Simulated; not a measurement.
## Molecular dynamics of HW12C12F

Input:

```yaml
accuracy: low
crystal:
  lattice:
    - [5.71474, 0.0, 0.0]
    - [0.0, 5.60842, 0.0]
    - [0.0, 0.0, 18.598813]
  atoms:
    - { symbol: W, position: [0.0, 0.0, 0.0537669] }
    - { symbol: C, position: [-0.00085575, 0.23775792, 0.13573004] }
    - { symbol: W, position: [0.24930211, 0.00569662, 0.1855176] }
    - { symbol: C, position: [0.2267622, 0.24923514, 0.27354752] }
    - { symbol: W, position: [-0.03012449, 0.00095543, 0.32538864] }
    - { symbol: C, position: [-0.23443831, 0.27213838, 0.35782087] }
    - { symbol: W, position: [0.0, 0.5, 0.0537669] }
    - { symbol: C, position: [-0.00170297, 0.75823253, 0.13999224] }
    - { symbol: W, position: [0.21873384, 0.50880659, 0.19286825] }
    - { symbol: C, position: [0.22947651, 0.75467348, 0.28098463] }
    - { symbol: W, position: [-0.01836063, 0.4984511, 0.32556918] }
    - { symbol: C, position: [-0.0917665, 0.75464311, 0.41217424] }
    - { symbol: W, position: [0.5, 0.0, 0.0537669] }
    - { symbol: C, position: [0.48237639, 0.24129824, 0.1399972] }
    - { symbol: W, position: [0.74178752, 0.00982625, 0.18898538] }
    - { symbol: C, position: [0.72449457, 0.25757785, 0.27246157] }
    - { symbol: W, position: [0.49337714, 0.01300175, 0.32566157] }
    - { symbol: C, position: [0.25568656, 0.23284426, 0.36325257] }
    - { symbol: W, position: [0.5, 0.5, 0.0537669] }
    - { symbol: C, position: [0.49099074, 0.74438786, 0.13740754] }
    - { symbol: W, position: [0.72816255, 0.50083385, 0.18608072] }
    - { symbol: C, position: [0.69720374, 0.7507749, 0.2710871] }
    - { symbol: W, position: [0.48077348, 0.51893467, 0.32511763] }
    - { symbol: C, position: [0.69443935, 0.77886127, 0.38922353] }
    - { symbol: F, position: [0.32917419, 0.69641243, 0.47867506] }
    - { symbol: H, position: [0.16458492, 0.73189325, 0.47642866] }
basis:
  ecutwfc: 420.0
kpoints:
  mp_grid: { grid: [3, 3, 1] }
hamiltonian:
  xc: pbe
  dispersion: d3bj
  pseudopotentials: { kind: paw, paw: { folder: soft_1 } }
scf:
  occupations: { method: fermi_dirac, width: 0.1 }
  lower_state_search: "off"
md:
  timestep: 0.5
  n_steps: 300
  ensemble: nve
  temperature: 1800.0
  initial_velocities: maxwell_boltzmann
  seed: 397454
  constraints: [{ sites: [0, 6, 12, 18] }]
```

Command:

```bash
$ dft run input.yaml --threads 4 --pin off --max-ram 10240MiB --backend cpu --events-out ev --progress --plain --runs-dir out
```

It goes on from the last frame of an earlier run, with new velocities.

Output, in part (step lines):

```
md step     0: t =     0.00 fs  T =  1800.0 K  F+E_penalty+E_count = -128454.73132326 eV  E_kin = 5.118696 eV  conserved = -128449.61262730 eV  (12 SCF iters)
[... lines left out ...]
```

The steps, from the saved trajectory:

```json
{"time (fs)": "0", "T (K)": "1800", "potential energy less start (eV)": "0.000", "conserved less start (meV/atom)": "0.00"}
{"time (fs)": "5", "T (K)": "1908", "potential energy less start (eV)": "-0.308", "conserved less start (meV/atom)": "-0.03"}
{"time (fs)": "10", "T (K)": "1630", "potential energy less start (eV)": "0.484", "conserved less start (meV/atom)": "-0.02"}
{"time (fs)": "15", "T (K)": "1178", "potential energy less start (eV)": "1.770", "conserved less start (meV/atom)": "0.03"}
{"time (fs)": "20", "T (K)": "995", "potential energy less start (eV)": "2.290", "conserved less start (meV/atom)": "0.02"}
{"time (fs)": "25", "T (K)": "1030", "potential energy less start (eV)": "2.190", "conserved less start (meV/atom)": "0.02"}
{"time (fs)": "30", "T (K)": "1153", "potential energy less start (eV)": "1.840", "conserved less start (meV/atom)": "-0.01"}
{"time (fs)": "35", "T (K)": "1066", "potential energy less start (eV)": "2.087", "conserved less start (meV/atom)": "0.00"}
{"time (fs)": "40", "T (K)": "1128", "potential energy less start (eV)": "1.910", "conserved less start (meV/atom)": "-0.02"}
{"time (fs)": "45", "T (K)": "1275", "potential energy less start (eV)": "1.491", "conserved less start (meV/atom)": "-0.10"}
{"time (fs)": "50", "T (K)": "1295", "potential energy less start (eV)": "1.433", "conserved less start (meV/atom)": "-0.09"}
{"time (fs)": "55", "T (K)": "1269", "potential energy less start (eV)": "1.509", "conserved less start (meV/atom)": "-0.04"}
{"time (fs)": "60", "T (K)": "1264", "potential energy less start (eV)": "1.521", "conserved less start (meV/atom)": "-0.07"}
{"time (fs)": "65", "T (K)": "1356", "potential energy less start (eV)": "1.263", "conserved less start (meV/atom)": "-0.03"}
{"time (fs)": "70", "T (K)": "1372", "potential energy less start (eV)": "1.218", "conserved less start (meV/atom)": "0.00"}
{"time (fs)": "75", "T (K)": "1452", "potential energy less start (eV)": "0.986", "conserved less start (meV/atom)": "-0.09"}
{"time (fs)": "80", "T (K)": "1303", "potential energy less start (eV)": "1.413", "conserved less start (meV/atom)": "0.03"}
{"time (fs)": "85", "T (K)": "1208", "potential energy less start (eV)": "1.685", "conserved less start (meV/atom)": "0.05"}
{"time (fs)": "90", "T (K)": "1187", "potential energy less start (eV)": "1.746", "conserved less start (meV/atom)": "0.06"}
{"time (fs)": "95", "T (K)": "1235", "potential energy less start (eV)": "1.610", "conserved less start (meV/atom)": "0.10"}
{"time (fs)": "100", "T (K)": "1232", "potential energy less start (eV)": "1.617", "conserved less start (meV/atom)": "0.03"}
{"time (fs)": "105", "T (K)": "1192", "potential energy less start (eV)": "1.730", "conserved less start (meV/atom)": "0.07"}
{"time (fs)": "110", "T (K)": "1036", "potential energy less start (eV)": "2.173", "conserved less start (meV/atom)": "0.06"}
{"time (fs)": "115", "T (K)": "1095", "potential energy less start (eV)": "2.010", "conserved less start (meV/atom)": "0.17"}
{"time (fs)": "120", "T (K)": "1299", "potential energy less start (eV)": "1.427", "conserved less start (meV/atom)": "0.05"}
{"time (fs)": "125", "T (K)": "1464", "potential energy less start (eV)": "0.952", "conserved less start (meV/atom)": "-0.08"}
{"time (fs)": "130", "T (K)": "1435", "potential energy less start (eV)": "1.038", "conserved less start (meV/atom)": "-0.02"}
{"time (fs)": "135", "T (K)": "1401", "potential energy less start (eV)": "1.131", "conserved less start (meV/atom)": "-0.17"}
{"time (fs)": "140", "T (K)": "1393", "potential energy less start (eV)": "1.153", "conserved less start (meV/atom)": "-0.19"}
{"time (fs)": "145", "T (K)": "1379", "potential energy less start (eV)": "1.198", "conserved less start (meV/atom)": "-0.01"}
{"time (fs)": "150", "T (K)": "1318", "potential energy less start (eV)": "1.372", "conserved less start (meV/atom)": "0.05"}
```

The run went to its last step. The conserved energy stayed within 0.22 meV per atom of its start (net change 0.047 meV per atom), so the integration is sound. A run of 0.15 ps of so small a system gives no equilibrium averages. Limits of this set-up: coarse k mesh, thin slab, slab without dipole correction, a typed lattice constant that wasn't relaxed here, low accuracy level.

Mean squared displacements from the first frame to the last: W 0.04 Å², C 0.09 Å², F 1.22 Å², H 1.54 Å².

Last frame:

```xyz
26
Lattice="5.7147 0.0000 0.0000 0.0000 5.6084 0.0000 0.0000 0.0000 18.5988" Properties=species:S:1:pos:R:3
W 0.000 0.000 1.000
C -0.118 1.250 2.647
W 1.380 -0.160 3.534
C 1.330 1.254 5.244
W -0.087 -0.102 6.383
C -1.516 1.203 6.873
W 0.000 2.804 1.000
C -0.114 4.233 2.605
W 1.389 2.619 3.612
C 1.325 4.136 5.365
W -0.118 2.671 6.085
C -0.534 4.024 7.890
W 2.857 0.000 1.000
C 2.822 1.378 2.494
W 4.247 -0.100 3.598
C 4.284 1.327 5.163
W 2.764 -0.133 6.002
C 1.390 1.171 6.693
W 2.857 2.804 1.000
C 2.655 4.128 2.551
W 4.289 2.618 3.407
C 4.358 4.211 5.091
W 2.813 2.574 6.119
C 3.887 3.780 7.538
F 1.500 4.375 9.828
H 1.692 5.000 9.273
```

Time of the run: 18 min on 4 threads of Intel(R) Xeon(R) 6975P-C (Granite Rapids), on a shared host, peak memory 2.1 GiB.
